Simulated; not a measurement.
**SbAs: single points about a listed cell**

How do energy, forces, pressure and gap of SbAs change under random distortions, further strains and shifts, swapped elements? Each case is one self-consistent run.

Method: DFT PBE, scalar-relativistic, plane waves, PAW.

1 further run of the same task is left out (set aside as unsound or not needed).

### 1 The system as given

Symmetry: R-3m, No. 166, trigonal system. Conventional cell: a = 4.025 Å, b = 4.025 Å, c = 10.837 Å, α = 90.00°, β = 90.00°, γ = 120.00°. Sb (site symmetry -3m) has 6 As at 2.94 Å as nearest neighbours. Around As (site symmetry -3m) lie 6 Sb at 2.94 Å.

Structure file:

```cif
data_structure
_symmetry_space_group_name_H-M 'R-3m:H'
_symmetry_Int_Tables_number 166
_cell_length_a 4.0255
_cell_length_b 4.0255
_cell_length_c 10.8370
_cell_angle_alpha 90.000
_cell_angle_beta 90.000
_cell_angle_gamma 120.000
_cell_volume 152.08
loop_
_atom_site_label
_atom_site_type_symbol
_atom_site_symmetry_multiplicity
_atom_site_Wyckoff_symbol
_atom_site_fract_x
_atom_site_fract_y
_atom_site_fract_z
_atom_site_occupancy
Sb1 Sb 3 b 0.66667 0.33333 0.83333 1
As1 As 3 a 0.00000 0.00000 0.00000 1
```

The structure comes from the Crystallography Open Database.

### 2 A random distortion, cell strained

What differs from the listed cell: strain xx, yy, zz, yz, xz, xy = +5.3, +5.0, +0.6, +1.1, -0.2, -1.8 %; atoms moved by 0.25 Å root mean square, at most 0.25 Å.

input.yaml reads:

```yaml
crystal:
  lattice:
    - [2.0914908835, 1.2245913321, 3.6442848278]
    - [-2.1476400015, 1.2965672314, 3.6524163332]
    - [0.0342583982, -2.3984838368, 3.6088869857]
  atoms:
    - { symbol: Sb, position: [0.5167791187, 0.4445545095, 0.5609982186] }
    - { symbol: As, position: [-0.0167791187, 0.0554454905, -0.0609982186] }
basis:
  ecutwfc: 420
kpoints:
  mp_grid: { grid: [10, 10, 10] }
hamiltonian:
  xc: pbe
scf:
  occupations: { method: gaussian, width: 0.1 }
output:
  forces: true
  stress: true
  eigenvalues: true
```

Launch:

```bash
$ dft run input.yaml --threads 1 --pin off --max-ram 1331MiB --backend cpu --events-out ev --progress --plain --runs-dir out
```

What it wrote (excerpt; [...] marks lines left out):

```text
Warning: RAYON_NUM_THREADS=1 ignored (pool sized by the plan → 1); use --threads N
[...]
Pseudopotentials: kind: paw
Pseudopotential: Sb, paw, valence charge 15, recommended cutoff 420 eV (normal), Sb.paw
Pseudopotential: As, paw, valence charge 15, recommended cutoff 420 eV (normal), As.paw
Functional definition: PBE
[...]
Crystal: 2 atoms, lattice volume = 56.363 Å³
Basis set: ecut = 420 eV, 1097 PW (Γ), exchange–correlation on 60×60×60 points (8 copies of the dense FFT grid, shifted against one another)
Bands: 19, of which v1, the nominal top of the filled ones, is band 15 counted from 1 (14 counted from 0)
Symmetry: 1 space group operations
Space group: P1 (ITA 1), of the structure as read, at distance tolerance 3.8e-5 Å
k-points: 504 of 1000 (time reversal used)
[...]
SCF iter   1: F=—  HF=-11340.465586 eV  |F-HF|=—  |Δ(HF+E_count)|=         —  Δρ=1.68e-3  dr2=2.10e-3  ethr=1.77e-3  ⟨swp⟩=5.6  Hψ=47294  notcnv=0
[...]
SCF iter   7: F=-11340.464552 eV  HF=-11340.464552 eV  |F-HF|=1.34e-8  |Δ(HF+E_count)|=   2.02e-7  Δρ=5.86e-6  dr2=1.81e-8  ethr=3.33e-10  ⟨swp⟩=6.0  Hψ=46364  notcnv=0
[...]
SCF converged after 7 iterations
Free energy (F): -11340.464552 eV
[...]
E sigma→0 (E₀):  -11340.463654 eV
Entropy (-TS):   -0.001796 eV (-0.898 meV/atom)
Fermi energy:    8.802671 eV
[...]
--- Forces (eV/Å), atoms counted from 1 ---
  atom   1  Sb    -0.51734540     0.44799834    -0.39096663
  atom   2  As     0.51734773    -0.44799568     0.39097006
[...]
--- Stress (GPa, compression-positive) ---
       -0.426422      -2.062376       2.279553
       -2.062376      -0.641746      -2.126605
        2.279553      -2.126605      -4.373482
  P = ⅓ Tr σ = -1.8139 GPa (-18.139 kbar)
--- Band table (eV; the first three rows and the last of 504) ---
  k-point 0: bands = ["-26.8560", "-26.8531", "-26.8423", "-26.8295", "-26.8259", "-20.3639", "-20.3621", "-20.3587", "-20.3460", "-20.3425", "-4.1107", "3.3254", "6.4562", "7.3051", "7.9036", "10.7641", "11.0404", "12.5633", "14.2493"]
[...]
```

Wall time 24 s (1 thread of an x86-64 CPU, shared host); peak memory 0.82 GiB.

### 3 Changed: symmetry.detect false

Changes to input.yaml since step 2:

```diff
@@ -8,2 +8,3 @@
     - { symbol: As, position: [-0.0167791187, 0.0554454905, -0.0609982186] }
+  symmetry: { detect: false }
 basis:
@@ -18,3 +19,3 @@
   forces: true
+  eigenvalues: true
   stress: true
-  eigenvalues: true
```

Launch:

```bash
$ dft run input.yaml --threads 1 --pin off --max-ram 1331MiB --backend cpu --events-out ev --progress --plain --runs-dir out
```

What it wrote (excerpt; [...] marks lines left out):

```text
Warning: RAYON_NUM_THREADS=1 ignored (pool sized by the plan → 1); use --threads N
[...]
[... 4 set-up lines as earlier in the session ...]
[...]
Crystal: 2 atoms, lattice volume = 56.363 Å³
Basis set: ecut = 420 eV, 1097 PW (Γ), exchange–correlation on 60×60×60 points (8 copies of the dense FFT grid, shifted against one another)
Bands: 19, of which v1, the nominal top of the filled ones, is band 15 counted from 1 (14 counted from 0)
[... 1 set-up line as earlier in the session ...]
k-points: 504 of 1000 (time reversal used)
[...]
SCF iter   1: F=—  HF=-11340.465586 eV  |F-HF|=—  |Δ(HF+E_count)|=         —  Δρ=1.68e-3  dr2=2.10e-3  ethr=1.77e-3  ⟨swp⟩=5.6  Hψ=47294  notcnv=0
[...]
SCF iter   7: F=-11340.464552 eV  HF=-11340.464552 eV  |F-HF|=1.34e-8  |Δ(HF+E_count)|=   2.02e-7  Δρ=5.86e-6  dr2=1.81e-8  ethr=3.33e-10  ⟨swp⟩=6.0  Hψ=46364  notcnv=0
[...]
SCF converged after 7 iterations
Free energy (F): -11340.464552 eV
[...]
E sigma→0 (E₀):  -11340.463654 eV
Entropy (-TS):   -0.001796 eV (-0.898 meV/atom)
Fermi energy:    8.802671 eV
[...]
--- Forces (eV/Å), atoms counted from 1 ---
  atom   1  Sb    -0.51734540     0.44799834    -0.39096663
  atom   2  As     0.51734773    -0.44799568     0.39097006
[...]
--- Stress (GPa, compression-positive) ---
       -0.426422      -2.062376       2.279553
       -2.062376      -0.641746      -2.126605
        2.279553      -2.126605      -4.373482
  P = ⅓ Tr σ = -1.8139 GPa (-18.139 kbar)
--- Band table (eV; the first three rows and the last of 504) ---
  k-point 0: bands = ["-26.8560", "-26.8531", "-26.8423", "-26.8295", "-26.8259", "-20.3639", "-20.3621", "-20.3587", "-20.3460", "-20.3425", "-4.1107", "3.3254", "6.4562", "7.3051", "7.9036", "10.7641", "11.0404", "12.5633", "14.2493"]
[...]
```

It took 25 s on 1 thread of an x86-64 CPU, shared host; peak memory 0.82 GiB.

| run | ending | energy change | pressure (GPa) | gap (eV) | force (eV/Å) | cycles | time |
| --- | --- | --- | --- | --- | --- | --- | --- |
| step 2 | converged | 0 | -1.8 | 0.00 | 0.79 | 7 | 24 s |
| variant | converged | 0.0 meV/atom | -1.8 | 0.00 | 0.79 | 7 | 25 s |

Energy and cycle count are those of the reference, so the change (use of symmetry) left the result and the number of cycles as they were.

### 4 A change within the space group

What differs from the listed cell: strain xx, yy, zz, yz, xz, xy = -0.2, -0.2, -6.2, +0.0, +0.0, +0.0 %.

input.yaml reads:

```yaml
crystal:
  lattice:
    - [2.0086831078, 1.159713733, 3.3882932934]
    - [-2.0086831078, 1.159713733, 3.3882932934]
    - [0.0, -2.3194274661, 3.3882932934]
  atoms:
    - { symbol: Sb, position: [0.5, 0.5, 0.5] }
    - { symbol: As, position: [0.0, 0.0, 0.0] }
basis:
  ecutwfc: 420
kpoints:
  mp_grid: { grid: [12, 12, 12] }
hamiltonian:
  xc: pbe
scf:
  occupations: { method: gaussian, width: 0.1 }
output:
  forces: true
  stress: true
  eigenvalues: true
```

Launch:

```bash
$ dft run input.yaml --threads 1 --pin off --max-ram 1331MiB --backend cpu --events-out ev --progress --plain --runs-dir out
```

What it wrote (excerpt; [...] marks lines left out):

```text
Warning: RAYON_NUM_THREADS=1 ignored (pool sized by the plan → 1); use --threads N
[...]
[... 4 set-up lines as earlier in the session ...]
[...]
Crystal: 2 atoms, lattice volume = 47.358 Å³
Basis set: ecut = 420 eV, 929 PW (Γ), exchange–correlation on 60×60×60 points (8 copies of the dense FFT grid, shifted against one another)
Bands: 19, of which v1, the nominal top of the filled ones, is band 15 counted from 1 (14 counted from 0)
Symmetry: 12 space group operations
Space group: R-3m (ITA 166), of the structure as read, at distance tolerance 3.6e-5 Å
k-points: 189 of 1728
[...]
SCF iter   1: F=—  HF=-11340.479490 eV  |F-HF|=—  |Δ(HF+E_count)|=         —  Δρ=1.27e-3  dr2=1.38e-3  ethr=1.77e-3  ⟨swp⟩=5.6  Hψ=17386  notcnv=0
[...]
SCF iter   6: F=-11340.478470 eV  HF=-11340.478470 eV  |F-HF|=3.91e-9  |Δ(HF+E_count)|=   3.10e-8  Δρ=5.66e-6  dr2=7.03e-9  ethr=3.33e-10  ⟨swp⟩=5.9  Hψ=16423  notcnv=0
[...]
SCF converged after 6 iterations
Free energy (F): -11340.478470 eV
[...]
E sigma→0 (E₀):  -11340.475852 eV
Entropy (-TS):   -0.005236 eV (-2.618 meV/atom)
Fermi energy:    11.479192 eV
[...]
--- Forces (eV/Å), atoms counted from 1 ---
  atom   1  Sb     0.00000000    -0.00000000     0.00000000
  atom   2  As     0.00000000    -0.00000000    -0.00000000
[...]
--- Stress (GPa, compression-positive) ---
        4.400240       0.000000       0.000000
       -0.000000       4.400240       0.000000
        0.000000       0.000000       3.425701
  P = ⅓ Tr σ = 4.0754 GPa (40.754 kbar)
--- Band table (eV; the first three rows and the last of 189) ---
  k-point 0: bands = ["-24.3197", "-24.3197", "-24.3176", "-24.3098", "-24.3098", "-17.8800", "-17.8796", "-17.8796", "-17.8781", "-17.8781", "-2.5182", "6.7705", "9.3009", "9.7231", "9.7231", "15.2574", "15.2574", "15.4126", "16.4800"]
[...]
```

Wall time 4.7 s (1 thread of an x86-64 CPU, shared host); peak memory 0.48 GiB.

### 5 A run with other settings

Changes to input.yaml since step 4:

```diff
@@ -11,3 +11,3 @@
 kpoints:
-  mp_grid: { grid: [12, 12, 12] }
+  mp_grid: { grid: [12, 12, 12], kspacing: 0.3 }
 hamiltonian:
@@ -16,5 +16,6 @@
   occupations: { method: gaussian, width: 0.1 }
+  max_iter: 75
 output:
   forces: true
+  eigenvalues: true
   stress: true
-  eigenvalues: true
```

Launch:

```bash
$ dft run input.yaml --threads 1 --pin off --max-ram 1331MiB --backend cpu --events-out ev --progress --plain --runs-dir out
```

What it wrote:

```text
Error: invalid value for `kpoints.mp_grid.kspacing`: mutually exclusive with `grid` — set one or the other
```

Run time: 0.07 s. Hardware: 1 thread, shared host; peak memory 0.1 GiB.

### 6 Reading the log

The program refused the input before any cycle. The line that matters: «invalid value for `kpoints.mp_grid.kspacing`: mutually exclusive with `grid` — set one or the other»

In the input, kpoints.mp_grid.kspacing is 0.3. No mesh follows from the k-point block as it stands.

The cure: delete kpoints.mp_grid.kspacing.

### 7 Substitution of an element, cell strained: Sb → N, first probe

Against the listed cell: N takes all sites of Sb, and lengths are scaled by 0.842 as a first guess of the size; strain xx, yy, zz, yz, xz, xy = -3.8, -3.8, -3.8, +0.0, +0.0, +0.0 %.

input.yaml reads:

```yaml
crystal:
  lattice:
    - [1.6302847306, 0.941245328, 2.9259121971]
    - [-1.6302847306, 0.941245328, 2.9259121971]
    - [0.0, -1.8824906561, 2.9259121971]
  atoms:
    - { symbol: "N", position: [0.5, 0.5, 0.5] }
    - { symbol: As, position: [0.0, 0.0, 0.0] }
basis:
  ecutwfc: 420
kpoints:
  mp_grid: { grid: [6, 6, 6] }
hamiltonian:
  xc: pbe
scf:
  occupations: { method: gaussian, width: 0.1 }
output:
  forces: true
  stress: true
  eigenvalues: true
```

Launch:

```bash
$ dft run input.yaml --threads 1 --pin off --max-ram 1331MiB --backend cpu --events-out ev --progress --plain --runs-dir out
```

What it wrote (excerpt; [...] marks lines left out):

```text
[...]
SCF converged after 6 iterations
Free energy (F): -5237.969878 eV
[...]
E sigma→0 (E₀):  -5237.969442 eV
Entropy (-TS):   -0.000871 eV (-0.436 meV/atom)
Fermi energy:    11.316312 eV
[...]
--- Forces (eV/Å), atoms counted from 1 ---
  atom   1  N      0.00000000     0.00000000     0.00000000
  atom   2  As     0.00000000     0.00000000    -0.00000000
[...]
--- Stress (GPa, compression-positive) ---
       -8.227797       0.000000      -0.000000
        0.000000      -8.227797       0.000000
       -0.000000       0.000000     -26.065321
  P = ⅓ Tr σ = -14.1736 GPa (-141.736 kbar)
--- Band table (eV; the first three rows and the last of 32) ---
  k-point 0: bands = ["-25.7218", "-25.7180", "-25.7180", "-25.7054", "-25.7054", "-6.0203", "4.4819", "8.0214", "9.2032", "9.2032", "15.9632", "15.9632", "16.1385", "19.5561"]
[...]
```

It took 0.81 s on 1 thread of an x86-64 CPU, shared host; peak memory 0.33 GiB.

[end of part 1 of 2]
